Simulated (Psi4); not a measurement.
# I2 (iodine) at M06-2X/def2-TZVPP (core potential)

What is the vertical singlet–triplet gap of I2 (iodine) at M06-2X/def2-TZVPP (core potential)? 

Program for the calculation: Psi4 1.11.

2 further runs of the same task are left out: 1 that didn't finish, 1 set aside as unsound or not needed.

**What is known from experiment.**

Time-resolved x-ray scattering from vapour at about 373 K and 50 Torr, pumped at 520 nm, gives an I–I separation of $2.3 \pm 0.4$ Å at the start of dissociation, against a known value quoted as 2.666 Å [1]. For the excited B state the same experiment gives an equilibrium separation of $3.7 \pm 0.1$ Å, in line with the range of about 3.6–3.8 Å expected for the vibrational levels involved [1]. This is not the potential minimum, which lies near 3.0 Å. The B-state beat appears at an angular frequency of $11.6 \pm 1.1$ rad/ps [1], or roughly 60 cm$^{-1}$, about half the harmonic wavenumber of that state.

Emission bands from a discharge have a mean spacing of 210 cm$^{-1}$, matching an earlier ground-state vibrational interval [2]. This is an anharmonic spacing, not the harmonic wavenumber; anharmonicity puts even the fundamental about 1 cm$^{-1}$ below the harmonic value.

Two B–X lines, measured against a frequency comb and corrected for pressure and power shifts, have $a_1$ hyperfine components at $576\,280\,542\,700.5$ kHz for P(34) 39-0 and $576\,292\,529\,065.3$ kHz for R(36) 39-0, each known to about 5 kHz [4]. Because they end on $v'=39$, they lie roughly 0.4 eV above the energy between the two potential minima.

Hyperfine fits give the iodine quadrupole coupling as a difference, $\Delta eQq$, B state minus X state:

- R(37) 16-1: $1935.034 \pm 0.002$ MHz [3]
- P(33) 16-1: $1935.059 \pm 0.003$ MHz [3]
- R(101) 17-1: $1933.277 \pm 0.002$ MHz [3]
- P(131) 18-1: $1931.596 \pm 0.003$ MHz [3]
- P(34) 39-0: $1898.753 \pm 0.003$ MHz [4]
- R(36) 39-0: $1898.719 \pm 0.004$ MHz [4]

These belong to different rovibrational levels, so their spread is not experimental scatter. The corresponding difference in the scalar spin–spin constant is $-9.1 \pm 0.2$ kHz for P(34) 39-0 [4].

Sources

[1] "Characterizing dissociative motion in time-resolved x-ray scattering from gas-phase diatomic molecules" (2019, arXiv:1902.01972)
[2] "Description and Analysis of the First Spectrum of Iodine" (1959, doi:10.6028/Jres.063A.001)
[3] "Absolute frequency measurements and hyperfine structures of the molecular iodine transitions at 578 nm" (2016, arXiv:1603.07416)
[4] "Measurement of transition frequencies and hyperfine constants of molecular iodine at 520.2 nm" (2024, arXiv:2409.16522)

The runs below aren't set against these values.

### Step 1. The structure to begin with

I2 has 2 atoms, charge 0, and is taken as a singlet. SMILES: `II`. Geometry: relaxed at PBE0-D4/def2-TZVP.

Bond lengths: I1–I2 2.656 Å.

### Step 2. A single-point energy at M06-2X/def2-TZVPP (core potential)

input.in reads:

```
memory 1600 mb

molecule {
  I      0.000000     0.000000     0.004660
  I      0.000000     0.000000     2.660350
  units angstrom
  symmetry c1
  no_reorient
  no_com
}

set globals {
  reference            rks
  puream               true
  e_convergence        1e-09
  d_convergence        1e-08
  scf_type             pk
  dft_radial_points    99
  dft_spherical_points 590
}

result, w = energy("m06-2x/def2-TZVPP", return_wfn=True)
oeprop(w, "LOWDIN_CHARGES", "MULLIKEN_CHARGES", "DIPOLE")
```

The run is started by

```
$ psi4 -n 1 input.in input.out
```

input.out:

```text
[...]
    !!!  WARNING: ECP capability is in beta. Please check occupations closely.  !!!
[...]
  Running in c1 symmetry.
[...]
  Nuclear repulsion =  124.538540518189222
[...]
  Multiplicity = 1
[...]
  Nalpha       = 25
  Nbeta        = 25
[...]
    Number of basis functions: 100
[...]
   @RKS iter   1:  -595.08349815333600   -4.78844e+00   8.24744e-03 DIIS/ADIIS
[...]
   @RKS iter   9:  -595.27762389485838   -6.02540e-12   3.86773e-09 DIIS
[...]
    Orbital Energies [Eh]
    ---------------------
    Doubly Occupied:
       1A     -7.132633     2A     -7.132620     3A     -5.128856
       4A     -5.128659     5A     -5.114111     6A     -5.114111
       7A     -5.114090     8A     -5.114090     9A     -2.098504
      10A     -2.093809    11A     -2.091827    12A     -2.091827
      13A     -2.090291    14A     -2.090291    15A     -2.078795
      16A     -2.078794    17A     -2.078675    18A     -2.078675
      19A     -0.845190    20A     -0.747207    21A     -0.425294
      22A     -0.382387    23A     -0.382387    24A     -0.311072
      25A     -0.311072
[...]
  @RKS Final Energy:  -595.27762389485838
   => Energetics <=
    Nuclear Repulsion Energy =            124.5385405181892224
    One-Electron Energy =               -1283.8734049273020901
    Two-Electron Energy =                 585.4836838283735005
    DFT Exchange-Correlation Energy =     -21.4264433141189095
    Empirical Dispersion Energy =           0.0000000000000000
    VV10 Nonlocal Energy =                  0.0000000000000000
    Total Energy =                       -595.2776238948583796
[...]
 Multipole Moments:
 ------------------------------------------------------------------------------------
     Multipole            Electronic (a.u.)      Nuclear  (a.u.)        Total (a.u.)
 ------------------------------------------------------------------------------------
 L = 1.  Multiply by 2.5417464519 to convert [e a0] to [Debye]
 Dipole X            :         -0.0000000            0.0000000           -0.0000000
 Dipole Y            :         -0.0000000            0.0000000           -0.0000000
 Dipole Z            :       -125.9034755          125.9034755           -0.0000000
 Magnitude           :                                                    0.0000000
[...]
  Mulliken Charges: (a.u.)
   Center  Symbol    Alpha    Beta     Spin     Total
       1     I    12.50000 12.50000  0.00000  0.00000
       2     I    12.50000 12.50000  0.00000 -0.00000
   Total alpha = 25.00000, Total beta = 25.00000, Total charge =  0.00000
  Lowdin Charges: (a.u.)
   Center  Symbol    Alpha    Beta     Spin     Total
       1     I    12.50000 12.50000  0.00000  0.00000
       2     I    12.50000 12.50000  0.00000 -0.00000
  Total alpha = 25.00000, Total beta = 25.00000, Total charge =  0.00000
[...]
```

Run time: 11 s. Hardware: 1 thread of Intel Xeon Platinum 8375C at 2.90GHz (Ice Lake), shared host; peak memory 0.69 GiB.

### Step 3. The triplet: energy and forces at UM06-2X/def2-TZVPP (core potential)

input.inp reads:

```
memory 1.6 GB

molecule {
  0 3
  I      0.000000     0.000000     0.004660
  I      0.000000     0.000000     2.660350
  symmetry c1
  no_reorient
  no_com
}

set reference uks
set puream true
set e_convergence 1e-09
set d_convergence 1e-08
set scf_type pk
set dft_radial_points 99
set dft_spherical_points 590
set maxiter 100

energy_value, wavefunction = gradient('m06-2x/def2-TZVPP', return_wfn=True)
print_variables()
```

The run is started by

```
$ psi4 input.inp input.out -n 1
```

input.out:

```text
[...]
    !!!  WARNING: ECP capability is in beta. Please check occupations closely.  !!!
[...]
  Running in c1 symmetry.
[...]
  Nuclear repulsion =  124.538540518189222
[...]
  Multiplicity = 3
[...]
  Nalpha       = 26
  Nbeta        = 24
[...]
    Number of basis functions: 100
[...]
   @UKS iter   1:  -595.00090055765668   -4.70585e+00   8.36614e-03 DIIS/ADIIS
[...]
   @UKS iter  10:  -595.20763025812255   -9.43601e-12   9.86937e-09 DIIS
[...]
   @S^2 Observed:                2.014517589E+00
[...]
    Orbital Energies [Eh]
    ---------------------
    Alpha Occupied:
       1A     -7.132133     2A     -7.132132     3A     -5.123362
       4A     -5.123361     5A     -5.122083     6A     -5.121903
       7A     -5.111882     8A     -5.111881     9A     -2.097814
      10A     -2.096232    11A     -2.094880    12A     -2.094378
      13A     -2.086860    14A     -2.086757    15A     -2.086339
      16A     -2.084990    17A     -2.083901    18A     -2.082397
      19A     -0.870634    20A     -0.779100    21A     -0.460258
      22A     -0.406332    23A     -0.387307    24A     -0.342704
      25A     -0.321550    26A     -0.240820
    Alpha Virtual:
[...]
  @UKS Final Energy:  -595.20763025812255
   => Energetics <=
    Nuclear Repulsion Energy =            124.5385405181892224
    One-Electron Energy =               -1283.8657610059799481
    Two-Electron Energy =                 585.5511031516060712
    DFT Exchange-Correlation Energy =     -21.4315129219378093
    Empirical Dispersion Energy =           0.0000000000000000
    VV10 Nonlocal Energy =                  0.0000000000000000
    Total Energy =                       -595.2076302581225491
[...]
 Multipole Moments:
 ------------------------------------------------------------------------------------
     Multipole            Electronic (a.u.)      Nuclear  (a.u.)        Total (a.u.)
 ------------------------------------------------------------------------------------
 L = 1.  Multiply by 2.5417464519 to convert [e a0] to [Debye]
 Dipole X            :          0.0000000            0.0000000            0.0000000
 Dipole Y            :          0.0000000            0.0000000            0.0000000
 Dipole Z            :       -125.9034755          125.9034755            0.0000000
 Magnitude           :                                                    0.0000000
[...]
  -Total Gradient:
     Atom            X                  Y                   Z
    ------   -----------------  -----------------  -----------------
       1       -0.000000002548     0.000000000109     0.063123758614
       2        0.000000002549    -0.000000000109    -0.063123758614
[...]
```

Wall time 28 s (1 thread of Intel Xeon Platinum 8375C at 2.90GHz (Ice Lake), shared host); peak memory 0.69 GiB.

### Step 4. Outcome

At M06-2X/def2-TZVPP (core potential):

```
                                        quantity          value
                           singlet: total energy  -595.27762 Eh
                          singlet: dipole moment         0.00 D
                            singlet: HOMO energy       -8.46 eV
                            singlet: LUMO energy       -2.75 eV
                          singlet: HOMO–LUMO gap        5.72 eV
                           triplet: total energy  -595.20763 Eh
                          triplet: dipole moment         0.00 D
     triplet: HOMO energy (highest over α and β)       -6.55 eV
      triplet: LUMO energy (lowest over α and β)       -4.46 eV
                                   triplet: ⟨S²⟩          2.015
               triplet: largest force on an atom     3.246 eV/Å
vertical energy of the triplet above the singlet       1.905 eV
```

In words: At this shape the triplet lies 1.90 eV (184 kJ/mol) above the singlet.
